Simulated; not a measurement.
**CH₆BFOSi: inputs that go wrong**

3 inputs were typed for CH₆BFOSi. Each is run as it stands; the log then has to tell whether the result can be used.

Computed with an electronic-structure code, Gaussian basis. Level: the settings change from run to run.

### 1 The relaxed structure

The structure was relaxed beforehand with PBE0-D4 in a triple-zeta def2 set.

SMILES `B[Si](C)(O)F`, 11 atoms, charge 0, spin multiplicity 1.

Atoms are counted from 1 here; the program's logs count them from 0.

Bond lengths: B1–Si2 2.013 Å, B1–H6 1.195 Å, B1–H7 1.196 Å, Si2–C3 1.860 Å, Si2–O4 1.643 Å, Si2–F5 1.610 Å, C3–H8 1.092 Å, C3–H9 1.093 Å, C3–H10 1.094 Å, O4–H11 0.959 Å. Angles: Si2–B1–H6 122.8°, Si2–B1–H7 119.9°, H6–B1–H7 117.3°, B1–Si2–C3 113.4°, B1–Si2–O4 105.7°, B1–Si2–F5 111.6°, C3–Si2–O4 112.6°, C3–Si2–F5 105.6°, O4–Si2–F5 107.9°, Si2–C3–H8 110.9°, Si2–C3–H9 111.2°, Si2–C3–H10 110.5°, H8–C3–H9 108.3°, H8–C3–H10 108.3°, H9–C3–H10 107.5°, Si2–O4–H11 118.5°.

### 2 Attempt 1

Input file in.yaml:

```yaml
crystal:
  periodic: [false, false, false]
  atoms:
    - {symbol: B, position_ang: [0.958682, 1.069031, 1.084567]}
    - {symbol: Si, position_ang: [0.309257, 0.036079, -0.238630]}
    - {symbol: C, position_ang: [-1.421697, -0.173946, 0.048557]}
    - {symbol: O, position_ang: [1.212908, -1.236298, 0.069809]}
    - {symbol: D, position_ang: [0.474477, 0.332382, -1.979791]}
    - {symbol: H, position_ang: [1.544881, 1.954442, 0.546624]}
    - {symbol: H, position_ang: [1.203843, 1.016817, 2.204101]}
    - {symbol: H, position_ang: [-1.565323, -0.692681, 0.807001]}
    - {symbol: H, position_ang: [-2.098603, 0.646682, -0.329446]}
    - {symbol: H, position_ang: [-1.447212, -0.964346, -1.031640]}
    - {symbol: H, position_ang: [1.015922, -2.239728, -0.595550]}
basis:
  gaussian: {orbitals: "6-31G*"}
total_charge: 1
magnetization: {spin_polarized: true, initial_magnetization: 1}
hamiltonian: {xc: {name: revPBE}}
accuracy: high
scf: {lower_state_search: off}
```

Started as:

```sh
dft run in.yaml --threads 4 --pin off --events-out ev --progress --plain --max-ram 10444MiB
```

The program printed:

```text
Error: YAML parse error: error: line 8 column 16: `D` is not an element symbol (H … Og, case-exact)
  --> <input>:8:16
   |
 6 |     - {symbol: C, position_ang: [-1.421697, -0.173946, 0.048557]}
 7 |     - {symbol: O, position_ang: [1.212908, -1.236298, 0.069809]}
 8 |     - {symbol: D, position_ang: [0.474477, 0.332382, -1.979791]}
   |                ^ `D` is not an element symbol (H … Og, case-exact)
 9 |     - {symbol: H, position_ang: [1.544881, 1.954442, 0.546624]}
10 |     - {symbol: H, position_ang: [1.203843, 1.016817, 2.204101]}
   |
```

Wall time 0.05 s (4 threads of Arm Neoverse V1, shared host).

Diagnosis: Refused before any calculation. An element symbol is wrong. It also asks for charge 1 and multiplicity 2, another species or state than the molecule above. Its coordinates are also moved off the relaxed structure (shortest distance 0.93 Å, against 0.96 Å), and have to be restored too. Fix: correct the symbol, and set charge and spin to those of the species named.

### 3 Attempt 2

Input file in.yaml:

```yaml
crystal:
  periodic: [false, false, false]
  atoms:
    - {symbol: B, position_ang: [1.076887, 1.271082, 0.996714]}
    - {symbol: Si, position_ang: [0.363506, -0.050467, -0.352673]}
    - {symbol: C, position_ang: [-1.466063, -0.295981, -0.237558]}
    - {symbol: O, position_ang: [1.250556, -1.418890, -0.150710]}
    - {symbol: F, position_ang: [0.613289, 0.427395, -1.830588]}
    - {symbol: H, position_ang: [1.483945, 2.297199, 0.775763]}
    - {symbol: H, position_ang: [1.037124, 1.031928, 2.173477]}
    - {symbol: H, position_ang: [-1.713311, -0.763650, 0.793010]}
    - {symbol: H, position_ang: [-2.049724, 0.648365, -0.441147]}
    - {symbol: H, position_ang: [-1.789573, -1.062752, -1.006346]}
    - {symbol: H, position_ang: [1.100188, -2.114204, -0.689826]}
basis:
  gaussian: {orbitals: 6-31G, fitting: {mean_field: cc-pVTZ-jkfit}, final_grid: {core_spheres: 8, valence_spheres: 7, degree: 23}}
hamiltonian: {xc: {name: BLYP}}
kpoints: {mp_grid: {grid: [2, 2, 2]}}
```

Launched as before.

The program printed:

```text
Error: invalid value for `basis.gaussian`: such a run doesn't read kpoints; remove what it names
```

Run time: 0.05 s. Hardware: 4 threads of Arm Neoverse V1, shared host.

Diagnosis: Refused before any calculation. The input holds a key that doesn't belong there. Its coordinates are also moved off the relaxed structure (shortest distance 0.89 Å, against 0.96 Å), and have to be restored too. 

### 4 Attempt 3

Input file in.yaml:

```yaml
crystal:
  periodic: [false, false, false]
  atoms:
    - {symbol: B, position_ang: [1.131061, 1.292245, 0.989946]}
    - {symbol: Si, position_ang: [0.490574, -0.034823, -0.423228]}
    - {symbol: C, position_ang: [-1.320007, -0.308660, -0.149141]}
    - {symbol: O, position_ang: [1.327994, -1.324529, -0.119092]}
    - {symbol: F, position_ang: [0.438781, 0.535136, -1.759260]}
    - {symbol: H, position_ang: [1.427588, 2.329498, 0.848924]}
    - {symbol: H, position_ang: [1.249418, 0.762666, 2.111845]}
    - {symbol: H, position_ang: [-1.790844, -0.922152, 0.688963]}
    - {symbol: H, position_ang: [-2.260960, 0.584236, -0.334802]}
    - {symbol: H, position_ang: [-1.731504, -1.022198, -0.957639]}
    - {symbol: H, position_ang: [1.259949, -2.031997, -0.722336]}
basis:
  gaussian: {orbitals: def2-SVPD}
hamiltonian: {xc: {name: PBEsol}, dispersion: d3bj}
relax: {f_tol: 0.0001, max_steps: 3}
```

Same command.

The program printed:

```text
Functional definition: PBEsol
  name "PBEsol"
  cite "Perdew et al., Phys. Rev. Lett. 100, 136406 (2008) doi:10.1103/PhysRevLett.100.136406"
  cite "Perdew, Burke & Ernzerhof, Phys. Rev. Lett. 77, 3865 (1996) doi:10.1103/PhysRevLett.77.3865"
  parent pbesol
  exchange = pbesol_x
  correlation = pbesol_c
1310 factors; their error is unknown
mean field evaluation 1: about -14383.1548 eV, gradient 7.9e1 eV
mean field evaluation 2: about -14352.4095 eV, gradient 1.4e2 eV
mean field evaluation 4: about -14395.6367 eV, gradient 1.1e1 eV
mean field evaluation 8: about -14395.8824 eV, gradient 2.1e-1 eV
mean field evaluation 16: about -14395.8364 eV, gradient 1.8e-4 eV
mean field -14395.83642180 eV, -529.0372306526 hartree, gradient 7.8e-5 eV, S^2 0.000000; 0 other end points of the search recorded, 0 dependent functions left out
the calculation of the forces begins
reference -14395.83647524 eV, -529.0372326166 hartree; 24, 24 occupied and 134, 134 virtual orbitals, 1310 factors
relax step   1: F+E_penalty+E_count = -14395.91952137 eV  Δ(F+E_penalty+E_count) = +0.000e0 eV  max|allowed force component| = 9.647e0 eV/Å  Δτ_max = 0.0000 Å  (29 SCF iters, accepted)
these checks for a lower state are left out or cut short: starts, cluster_reference, orbital_swaps, neighbouring_geometries, increment
1310 factors; their error is unknown
mean field -14397.53038581 eV, -529.0994826819 hartree, gradient 6.0e-6 eV, S^2 0.000000; 0 other end points of the search recorded, 0 dependent functions left out
the calculation of the forces begins
reference -14397.53043736 eV, -529.0994845764 hartree; 24, 24 occupied and 134, 134 virtual orbitals, 1310 factors
relax step   2: F+E_penalty+E_count = -14397.61300523 eV  Δ(F+E_penalty+E_count) = -1.693e0 eV  max|allowed force component| = 5.133e0 eV/Å  Δτ_max = 0.1932 Å  (36 SCF iters, accepted)
these checks for a lower state are left out or cut short: starts, cluster_reference, orbital_swaps, neighbouring_geometries, increment
1310 factors; their error is unknown
mean field evaluation 32: about -14398.0142 eV, gradient 6.6e-4 eV
mean field -14398.01420312 eV, -529.1172626402 hartree, gradient 6.4e-6 eV, S^2 0.000000; 0 other end points of the search recorded, 0 dependent functions left out
the calculation of the forces begins
reference -14398.01425421 eV, -529.1172645177 hartree; 24, 24 occupied and 134, 134 virtual orbitals, 1310 factors
relax step   3: F+E_penalty+E_count = -14398.09671620 eV  Δ(F+E_penalty+E_count) = -4.837e-1 eV  max|allowed force component| = 1.476e0 eV/Å  Δτ_max = 0.1756 Å  (36 SCF iters, accepted)
Error: geometry relaxation did not converge after 3 steps: max|allowed force component| = 1.48e0 eV/Å (threshold 1.0e-4). Raise `relax.max_steps` over both its present limit and 3, loosen `relax.f_tol`, or start from a geometry closer to equilibrium. Where this run's directory can be resumed (`checkpoint.write`), a resume goes on for up to `relax.max_steps` more
```

It took 5.5 s on 4 threads of Arm Neoverse V1, shared host.

**Diagnosis.** The run did not converge. The relaxation is allowed too few steps for its threshold. The start was also shaken off the relaxed geometry, so there is far to go. Fix: raise relax.max_steps.

### 5 How the tries ended

```
attempt             level          ended                                                      cause    time
      1     revPBE/6-31G*        refused                                 an element symbol is wrong  0.05 s
      2        BLYP/6-31G        refused            the input holds a key that doesn't belong there  0.05 s
      3  PBEsol/def2-SVPD  not converged  the relaxation is allowed too few steps for its threshold   5.5 s
```

In words: 2 refused, 1 not converged. A refusal costs next to no computing time.
